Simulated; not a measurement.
# SiGe: the cost of one run

Computed with an electronic-structure code (DFT PBEsol, scalar-relativistic, plane waves, PAW, unless a step's input says otherwise).

### Step 1. The structure to begin with

Symmetry: P6_3mc, No. 186, hexagonal system. Conventional cell: a = 3.904 Å, b = 3.904 Å, c = 6.451 Å, α = 90.00°, β = 90.00°, γ = 120.00°. Si (site symmetry 3m) is surrounded by 4 Ge at 2.40 to 2.41 Å. Ge (site symmetry 3m) has 4 Si at 2.40 to 2.41 Å in its first shell of neighbours.

Structure file:

```cif
data_structure
_symmetry_space_group_name_H-M 'P 1'
_symmetry_Int_Tables_number 1
_cell_length_a 3.9045
_cell_length_b 3.9045
_cell_length_c 6.4508
_cell_angle_alpha 90.000
_cell_angle_beta 90.000
_cell_angle_gamma 120.000
_cell_volume 85.17
loop_
_atom_site_label
_atom_site_type_symbol
_atom_site_fract_x
_atom_site_fract_y
_atom_site_fract_z
_atom_site_occupancy
Si1 Si 0.66667 0.33333 0.87461 1
Si2 Si 0.33333 0.66667 0.37461 1
Ge1 Ge 0.66667 0.33333 0.50039 1
Ge2 Ge 0.33333 0.66667 0.00039 1
```

It goes back to an entry of the Materials Project, which need not be the stable form.

No relaxation comes first: the listed cell is the starting point.

### Step 2. The reference cell

The reference gives a free energy of -9749.8660 eV, pressure -0.25 GPa, largest force 0.011 eV/Å and gap on the mesh 0.35 eV. It was computed beforehand with the settings of the runs below.

### Step 3. The scan: random displacements

All atoms are moved at random with no net shift, in some cells together with a random strain.

### Step 4. Point rms move = 0.588 Å

Contents of input.yaml:

```yaml
crystal:
  lattice:
    - [3.8895401973, -0.1424695849, -0.0310202927]
    - [-2.0681523784, 3.4861309545, -0.1683775274]
    - [-0.0512505245, -0.3508119752, 6.3481899296]
  atoms:
    - { symbol: Si, position: [0.5908016312, 0.3299883761, 0.8093234398] }
    - { symbol: Si, position: [0.1502369013, 0.5443099067, 0.3502826384] }
    - { symbol: Ge, position: [0.7687125723, 0.4000236647, 0.5831324031] }
    - { symbol: Ge, position: [0.4902488952, 0.7256780525, 0.0072595188] }
basis:
  ecutwfc: 420
kpoints:
  mp_grid: { grid: [12, 12, 6] }
hamiltonian:
  xc: pbesol
scf:
  occupations: { method: gaussian, width: 0.03 }
output:
  forces: true
  stress: true
  eigenvalues: true
```

Launch:

```
> dft run input.yaml --threads 2 --pin off --max-ram 5120MiB --backend cpu --events-out ev --progress --plain --runs-dir out
```

Q: Estimate wall time and peak memory on 2 threads of Intel Xeon Platinum 8259CL at 2.50GHz (Skylake/Cascade Lake), shared host.

About 36 s, with a peak of 0.92 GiB.
